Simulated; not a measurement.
# Cs: response to strain

Aim: deform Cs (equal xy, yz and zx engineering shear strains of +2 %) and compute stress, forces and field gradients with LAPW, PAW and all-electron datasets made for the crystal.

Program: an electronic-structure code. Level of theory: DFT LDA, scalar-relativistic. These are calculated values, not measurements.

### 1 Starting point

The structure is cubic, space group Im-3m (No. 229). Conventional cell: a = 6.045 Å, b = 6.045 Å, c = 6.045 Å, α = 90.00°, β = 90.00°, γ = 90.00°.

Structure file:

```
Cs
1.0
    -3.02250    3.02250    3.02250
     3.02250   -3.02250    3.02250
     3.02250    3.02250   -3.02250
Cs
1
Direct
  0.00000 0.00000 0.00000
```

### 2 After the deformation

Space group Im-3m before, R-3m after.

### 3 Full-potential LAPW

File input.yaml:

```yaml
crystal:
  lattice:
    - [-2.96205, 3.0225, 3.0225]
    - [3.0225, -2.96205, 3.0225]
    - [3.0225, 3.0225, -2.96205]
  atoms:
    - { symbol: Cs, position: [0.0, 0.0, 0.0] }
kpoints:
  mp_grid: { grid: [9, 9, 9] }
  band_path:
    path:
      - [0.0, 0.0, 0.0]
      - [0.0, 0.0, 0.5]
      - [-0.5, 0.5, 0.5]
      - [-0.7448729721, 0.2551270279, 0.2551270279]
      - [0.2551270279, 0.2551270279, 0.2551270279]
      - [0.0, 0.0, 0.0]
      - [-0.5, 0.0, 0.5]
    npoints: 5
scf:
  occupations: { method: fermi_dirac, width: 0.05 }
hamiltonian:
  xc: lda
  pseudopotentials: { kind: all_electron, lapw: { basis_error: 0.001 } }
output:
  forces: true
  stress: true
  eigenvalues: true
```

The run is started by

```sh
> dft run input.yaml --threads 1 --pin off --max-ram 3072MiB --backend cpu --events-out ev --progress --plain --runs-dir out
```

What it wrote (excerpt; [...] marks lines left out):

```text
LAPW: plane waves up to 3.524 Å⁻¹, error target 1.0e-3 eV per atom; small_component_spin mean_spin; Cs in spheres of 2.600 Å, 19 of its electrons in bands, Dirac shells []
[...]
Pseudopotentials: kind: all_electron
Pseudopotential: Cs, LAPW, valence charge 19, Koelling and Harmon's equation, gaussian nucleus
Functional definition: SPW92
[...]
Crystal: 1 atoms, lattice volume = 110.415 Å³
Basis set: ecut = 47.32073743684598 eV, 79 PW (Γ), exchange–correlation at level 2
Bands: 14, of which v1, the nominal top of the filled ones, is band 10 counted from 1 (9 counted from 0)
Symmetry: 12 space group operations
Space group: R-3m (ITA 166), of the structure as read, at distance tolerance 4.8e-5 Å
k-points: 85 of 729
[...]
SCF iter   1: F=—  HF=-211719.825107 eV  |F-HF|=—  |Δ(HF+E_count)|=         —  Δρ=7.71e-4  dr2=1.72e-3  ethr=9.02e-6  ⟨swp⟩=5.2  Hψ=8601  notcnv=0
[...]
SCF iter   7: F=-211719.824276 eV  HF=-211719.824276 eV  |F-HF|=2.58e-8  |Δ(HF+E_count)|=   5.70e-7  Δρ=4.22e-6  dr2=4.13e-8  ethr=6.44e-9  ⟨swp⟩=2.8  Hψ=3959  notcnv=0
[...]
NSCF: frozen V_eff on 31 k-points
SCF converged after 7 iterations
Free energy (F): -211719.824276 eV
[...]
E sigma→0 (E₀):  -211719.819263 eV
Entropy (-TS):   -0.010026 eV (-10.026 meV/atom)
Fermi energy:    3.304145 eV
[...]
--- Forces (eV/Å), atoms counted from 1 ---
  atom   1  Cs    -0.00000000     0.00000000     0.00000000
[...]
--- Stress (GPa, compression-positive) ---
       -0.276180      -0.029635      -0.029635
       -0.029635      -0.276180      -0.029635
       -0.029635      -0.029635      -0.276180
  P = ⅓ Tr σ = -0.2762 GPa (-2.762 kbar)
--- Band table (eV; the first three rows and the last of 85) ---
  k-point 0: bands = ["-67.8889", "-67.8889", "-67.8883", "-67.8883", "-67.8882", "-20.5706", "-7.2355", "-7.2281", "-7.2281", "1.5749", "5.7074", "5.7074", "5.8504", "6.6960"]
[...]
```

Run time: 4.8 s. Hardware: 1 thread of Arm Neoverse V1, shared host; peak memory 0.22 GiB.

In short: pressure -0.28 GPa; no gap.

### 4 PAW with frozen cores

File input.yaml:

```yaml
crystal:
  lattice:
    - [-2.96205, 3.0225, 3.0225]
    - [3.0225, -2.96205, 3.0225]
    - [3.0225, 3.0225, -2.96205]
  atoms:
    - { symbol: Cs, position: [0.0, 0.0, 0.0] }
kpoints:
  mp_grid: { grid: [9, 9, 9] }
scf:
  occupations: { method: fermi_dirac, width: 0.05 }
hamiltonian:
  xc: lda
  pseudopotentials: { kind: paw }
output:
  forces: true
  stress: true
  eigenvalues: true
  efg: { contact_densities: true }
  write_density: true
  write_potential: true
  elf: true
  volumetric_format: npy
```

The run is started by

```sh
> dft run input.yaml --threads 1 --pin off --max-ram 3072MiB --backend cpu --events-out ev --progress --plain --runs-dir out
```

What it wrote (excerpt; [...] marks lines left out):

```text
Cs: output.efg is read without spin–orbit coupling, which moves field gradients at and beside such atoms by some per cent and up to a factor of two; PAW files take it under magnetization.noncollinear and magnetization.spin_orbit
[...]
Pseudopotentials: kind: paw
Pseudopotential: Cs, paw, valence charge 9, recommended cutoff 420 eV (normal)
Functional definition: SPW92
[...]
Crystal: 1 atoms, lattice volume = 110.415 Å³
Basis set: ecut = 420 eV, 2153 PW (Γ)
Bands: 9, of which v1, the nominal top of the filled ones, is band 5 counted from 1 (4 counted from 0)
Symmetry: 12 space group operations
Space group: R-3m (ITA 166), of the structure as read, at distance tolerance 4.8e-5 Å
k-points: 85 of 729
[...]
SCF iter   1: F=—  HF=-5504.859071 eV  |F-HF|=—  |Δ(HF+E_count)|=         —  Δρ=1.85e-3  dr2=2.53e-3  ethr=1.77e-3  ⟨swp⟩=6.0  Hψ=6438  notcnv=0
[...]
SCF converged after 6 iterations
Free energy (F): -5504.858269 eV
[...]
E sigma→0 (E₀):  -5504.853257 eV
Entropy (-TS):   -0.010025 eV (-10.025 meV/atom)
Fermi energy:    2.169794 eV
[...]
--- Forces (eV/Å), atoms counted from 1 ---
  atom   1  Cs     0.00000000     0.00000000    -0.00000000
[...]
--- Stress (GPa, compression-positive) ---
       -0.276791      -0.029643      -0.029643
       -0.029643      -0.276791      -0.029643
       -0.029643      -0.029643      -0.276791
  P = ⅓ Tr σ = -0.2768 GPa (-2.768 kbar)
--- PAW observables at the nuclei: V_zz in 10²¹ V/m², potentials from the cell's mean, atoms counted from 1 ---
  atom   1  Cs V_zz =    -0.144357   η = 0.0000   by run symmetry: allowed
            electrostatic potential = -9367.926781 V   contact ρ = 1893273.122734 e/Å³
--- Band table (eV; the first three rows and the last of 85) ---
  k-point 0: bands = ["-21.7069", "-8.3690", "-8.3617", "-8.3617", "0.4406", "4.5735", "4.5735", "4.7164", "5.5624"]
[...]
```

Run time: 7.8 s. Hardware: 1 thread of Arm Neoverse V1, shared host; peak memory 0.43 GiB.

This run gives: pressure -0.28 GPa; no gap; Vzz Cs -0.14 (η = 0.00) (10²¹ V/m²).

The fields are shown in the conventional cell of this run's space group, carried over from its grid by interpolation.

Density in a lattice plane of the grid's cell (edges 8.46 and 5.34 Å, at 0.000 of the third edge), which holds Cs.

Ten even steps from '0' (-0.06 e/Å³) to '9' (1.10 e/Å³):
```
799410000000000000001499
874210000000000000001247
221000000000000000000012
000000000000000000000000
000000000000000000000000
000000000000000000000000
000000000000000000000000
000000000000000000000000
221000000000000000000012
874210000000000000001247
799410000000000000001499
059520000000000000002595
```
Columns run along the first of these edges and rows up along the second, over one cell in 24 and 12 even steps from the bottom left corner. Atoms in the plane (fractional): Cs at (0.00, 0.00).

ELF in the same plane.

Values, 8 rows by 12 columns:
```
0.76 0.88 0.42 0.06 0.26 0.24 0.19 0.24 0.26 0.06 0.42 0.88
0.72 0.49 0.08 0.11 0.26 0.15 0.11 0.15 0.26 0.11 0.08 0.49
0.07 0.06 0.10 0.29 0.26 0.13 0.09 0.13 0.26 0.29 0.10 0.06
0.11 0.16 0.29 0.38 0.27 0.13 0.10 0.13 0.27 0.38 0.29 0.16
0.07 0.06 0.10 0.29 0.26 0.13 0.09 0.13 0.26 0.29 0.10 0.06
0.72 0.49 0.08 0.11 0.26 0.15 0.11 0.15 0.26 0.11 0.08 0.49
0.76 0.88 0.42 0.06 0.26 0.24 0.19 0.24 0.26 0.06 0.42 0.88
0.03 0.80 0.62 0.05 0.25 0.32 0.28 0.32 0.25 0.05 0.62 0.80
```
Columns run along the first of these edges and rows up along the second, over one cell in 12 and 8 even steps from the bottom left corner. Atoms in the plane (fractional): Cs at (0.00, 0.00).

Both are smooth fields of the valence electrons: close to the nuclei they are not physical.

### 5 All-electron PAW on datasets made for the crystal

Changes to input.yaml since step 4:

```diff
@@ -13,3 +13,3 @@
   xc: lda
-  pseudopotentials: { kind: paw }
+  pseudopotentials: { kind: all_electron, datasets: crystal }
 output:
@@ -19,5 +19 @@
   efg: { contact_densities: true }
-  write_density: true
-  write_potential: true
-  elf: true
-  volumetric_format: npy
```

The run is started by

```sh
> dft run input.yaml --threads 1 --pin off --max-ram 3072MiB --backend cpu --events-out ev --progress --plain --runs-dir out
```

What it wrote (excerpt; [...] marks lines left out):

```text
[...]
Cs: output.efg is read without spin–orbit coupling, which moves field gradients at and beside such atoms by some per cent and up to a factor of two; PAW files take it under magnetization.noncollinear and magnetization.spin_orbit
[...]
Pseudopotentials: kind: all_electron
Pseudopotential: Cs, paw, valence charge 9, recommended cutoff 160 eV (normal), Koelling and Harmon's equation, gaussian nucleus
Functional definition: SPW92
[...]
Crystal: 1 atoms, lattice volume = 110.415 Å³
Basis set: ecut = 160 eV, 531 PW (Γ)
Bands: 9, of which v1, the nominal top of the filled ones, is band 5 counted from 1 (4 counted from 0)
Symmetry: 12 space group operations
Space group: R-3m (ITA 166), of the structure as read, at distance tolerance 4.8e-5 Å
k-points: 85 of 729
[...]
In the spheres:  the bands' charges fall short by 1.1e-6 e at most (sound up to 1e-3)
Fermi energy:    3.304125 eV
[...]
  The terms above E_closure are by the made datasets' own strengths, without shells solved beside the bands.
--- Forces (eV/Å), atoms counted from 1 ---
  atom   1  Cs     0.00000000     0.00000000     0.00000000
[...]
--- Stress (GPa, compression-positive) ---
       -0.276686      -0.029640      -0.029640
       -0.029640      -0.276686      -0.029640
       -0.029640      -0.029640      -0.276686
  P = ⅓ Tr σ = -0.2767 GPa (-2.767 kbar)
--- PAW observables at the nuclei: V_zz in 10²¹ V/m², potentials from the cell's mean, atoms counted from 1 ---
  atom   1  Cs V_zz =    -0.144788   η = 0.0000   by run symmetry: allowed
            electrostatic potential = -9362.972759 V   contact ρ = 1892928.177553 e/Å³
--- Band table (eV; the first three rows and the last of 85) ---
  k-point 0: bands = ["-20.5705", "-7.2355", "-7.2280", "-7.2280", "1.5749", "5.7072", "5.7072"]
[...]
```

Wall time 6.6 s (1 thread of Arm Neoverse V1, shared host); peak memory 0.35 GiB.

This run gives: pressure -0.28 GPa; no gap; Vzz Cs -0.14 (η = 0.00) (10²¹ V/m²).

### 6 Stress and forces compared

Stress (GPa, compression positive):

```csv
method,xx,yy,zz,yz,xz,xy
LAPW,-0.28,-0.28,-0.28,-0.03,-0.03,-0.03
PAW,-0.28,-0.28,-0.28,-0.03,-0.03,-0.03
crystal datasets,-0.28,-0.28,-0.28,-0.03,-0.03,-0.03
```

| method | pressure (GPa) | Vzz Cs (10²¹ V/m²) | SCF cycles, all passes |
| --- | --- | --- | --- |
| LAPW | -0.28 | – | 7 |
| PAW | -0.28 | -0.14 | 6 |
| crystal datasets | -0.28 | -0.14 | 8 |

### 7 Results

```
                                 quantity                                              value
                                 pressure  LAPW -0.28, PAW -0.28, crystal datasets -0.28 GPa
largest shear or deviatoric stress (LAPW)                                           0.03 GPa
```

**Reading.** The largest part of the stress beyond the pressure is 0.03 GPa in size. No run of the undeformed cell stands beside it, so the pressure holds what the given cell had before the change. PAW: stress within 0.01 GPa of LAPW. Crystal datasets: stress within 0.01 GPa of LAPW. Spin-orbit coupling is left out, though the cell holds Cs; in elements this heavy it can shift bands and gaps by tenths of an eV.
